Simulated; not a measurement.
**Pt2C: one candidate of a structure search**

Aim: relax a trial structure of Pt2C and see where it ends.

Program: an electronic-structure code. Level of theory: DFT PBE, scalar-relativistic, plane waves, PAW. These are calculated values, not measurements.

1 further run of the same task is left out (it didn't finish).

## 1. Starting point

The structure is cubic, space group Im-3m (No. 229). Conventional cell: a = 8.404 Å, b = 8.404 Å, c = 8.404 Å, α = 90.00°, β = 90.00°, γ = 90.00°. Pt (site symmetry -4m2) is surrounded by 2 C at 2.10 Å. C (site symmetry 4/mmm) has 4 Pt at 2.10 Å as nearest neighbours.

Structure file:

```cif
data_structure
_symmetry_space_group_name_H-M 'Im-3m'
_symmetry_Int_Tables_number 229
_cell_length_a 8.4044
_cell_length_b 8.4044
_cell_length_c 8.4044
_cell_angle_alpha 90.000
_cell_angle_beta 90.000
_cell_angle_gamma 90.000
_cell_volume 593.64
loop_
_atom_site_label
_atom_site_type_symbol
_atom_site_symmetry_multiplicity
_atom_site_Wyckoff_symbol
_atom_site_fract_x
_atom_site_fract_y
_atom_site_fract_z
_atom_site_occupancy
Pt1 Pt 12 d 0.25000 0.00000 0.50000 1
C1 C 6 b 0.00000 0.50000 0.00000 1
```

Recipe of the guess: 4-connected net, bridging atoms on its edges (Im-3m, No. 229). The dimensions are guesses.

## 2. Probe: one point on a coarse mesh

The input, input.yaml:

```yaml
crystal:
  lattice:
    - [-4.2022, 4.2022, 4.2022]
    - [4.2022, -4.2022, 4.2022]
    - [4.2022, 4.2022, -4.2022]
  atoms:
    - { symbol: Pt, position: [0.5, 0.75, 0.25] }
    - { symbol: Pt, position: [0.5, 0.25, 0.75] }
    - { symbol: Pt, position: [0.25, 0.75, 0.5] }
    - { symbol: Pt, position: [0.75, 0.25, 0.5] }
    - { symbol: Pt, position: [0.25, 0.5, 0.75] }
    - { symbol: Pt, position: [0.75, 0.5, 0.25] }
    - { symbol: C, position: [0.5, 0.0, 0.5] }
    - { symbol: C, position: [0.5, 0.5, 0.0] }
    - { symbol: C, position: [0.0, 0.5, 0.5] }
basis:
  ecutwfc: 420
kpoints:
  mp_grid: { grid: [4, 4, 4] }
hamiltonian:
  xc: pbe
scf:
  occupations: { method: gaussian, width: 0.1 }
  lower_state_search: "off"
output:
  forces: true
  stress: true
  eigenvalues: true
```

Started as:

```sh
$ dft run input.yaml --threads 1 --pin off --max-ram 2560MiB --backend cpu --events-out ev --progress --plain --runs-dir out
```

Log, cut to the lines that bear on the results:

```text
Warning: RAYON_NUM_THREADS=1 ignored (pool sized by the plan → 1); use --threads N
[...]
Pseudopotentials: kind: paw
Pseudopotential: Pt, paw, valence charge 18, recommended cutoff 420 eV (normal), Pt.paw
Pseudopotential: C, paw, valence charge 4, recommended cutoff 420 eV (normal), C.paw
Functional definition: PBE
[...]
Crystal: 9 atoms, lattice volume = 296.818 Å³
Basis set: ecut = 420 eV, 5775 PW (Γ), exchange–correlation on 100×100×100 points (8 copies of the dense FFT grid, shifted against one another)
Bands: 72, of which v1, the nominal top of the filled ones, is band 60 counted from 1 (59 counted from 0)
Symmetry: 48 space group operations
Space group: Im-3m (ITA 229), of the structure as read, at distance tolerance 6.7e-5 Å
[...]
Entropy (-TS):   -0.021439 eV (-2.382 meV/atom)
Fermi energy:    3.968201 eV
[...]
--- Forces (eV/Å), atoms counted from 1 ---
  atom   1  Pt     0.00000000    -0.00000000     0.00000000
  atom   2  Pt     0.00000000     0.00000000    -0.00000000
  atom   3  Pt     0.00000000    -0.00000000     0.00000000
  atom   4  Pt    -0.00000000     0.00000000     0.00000000
  atom   5  Pt    -0.00000000     0.00000000     0.00000000
  atom   6  Pt     0.00000000     0.00000000    -0.00000000
  atom   7  C     -0.00000000     0.00000000     0.00000000
  atom   8  C     -0.00000000     0.00000000     0.00000000
[...]
--- Stress (GPa, compression-positive) ---
      -12.130732      -0.000000      -0.000000
       -0.000000     -12.130732       0.000000
        0.000000       0.000000     -12.130732
  P = ⅓ Tr σ = -12.1307 GPa (-121.307 kbar)
--- Band table (eV; the first three rows and the last of 8) ---
[...]
```

It took 17 s on 1 thread of Intel Xeon at 2.50GHz (Skylake/Cascade Lake), shared host; peak memory 0.56 GiB.

Read-out: pressure -12.1 GPa, largest force 0.00 eV/Å, gap on this mesh none (metal). A cheap, loose relaxation comes first.

[end of part 1 of 3]
